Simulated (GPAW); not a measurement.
The system is Ir3Rh.

```xyz
4
Lattice="3.8403 0.0000 0.0000 0.0000 3.8403 0.0000 0.0000 0.0000 3.8403" Properties=species:S:1:pos:R:3 pbc="T T T"
Ir    1.9202    1.9202    0.0000
Ir    0.0000    1.9202    1.9202
Ir    1.9202    0.0000    1.9202
Rh    0.0000    0.0000    0.0000
```

The cell comes from a database or a generator and needn't be the stable form of this composition.

| Quantity | Value |
| --- | --- |
| Program | GPAW 26.7.0 |
| Task | relaxation of cell and atoms |
| Functional | PBEsol |
| Potentials or basis | PAW data sets generated in the run's folder for this functional |
| Cutoff | 600 eV |
| Basis | pw |
| k mesh | 6 × 6 × 6 |
| Occupations | fermi-dirac, width 0.05 eV |
| Spin | no spin polarisation |

At the start: pressure -6.8 GPa; volume 14.16 Å³/atom.

Where does the relaxation end?

Over 3 steps the energy falls by 5.8 meV/atom and the volume is 13.88 Å³/atom (-2.0 %); space group Pm-3m (No. 221, to 0.05 Å).

The path:
| step | energy change (eV) | largest force (eV/Å) | pressure (GPa) | volume (Å³) |
| --- | --- | --- | --- | --- |
| 1 | 0.0000 | 0.0000 | -6.82 | 56.64 |
| 2 | -0.0129 | 0.0000 | -4.66 | 56.27 |
| 3 | -0.0233 | 0.0000 | 0.15 | 55.51 |

Final structure:
```
CELL_PARAMETERS angstrom
3.81469 0.00000 0.00000
0.00000 3.81469 0.00000
0.00000 0.00000 3.81469
ATOMIC_POSITIONS crystal
Ir 0.50000 0.50000 0.00000
Ir 0.00000 0.50000 0.50000
Ir 0.50000 0.00000 0.50000
Rh 0.00000 0.00000 0.00000
```

Caveat: the real-space grid changes only in steps as the cell moves.

The PBEsol cell relaxation behind this (4 atoms in its input) took 2.4 min of wall time on one thread of Arm Neoverse V1. The host was shared, so the time is rough.
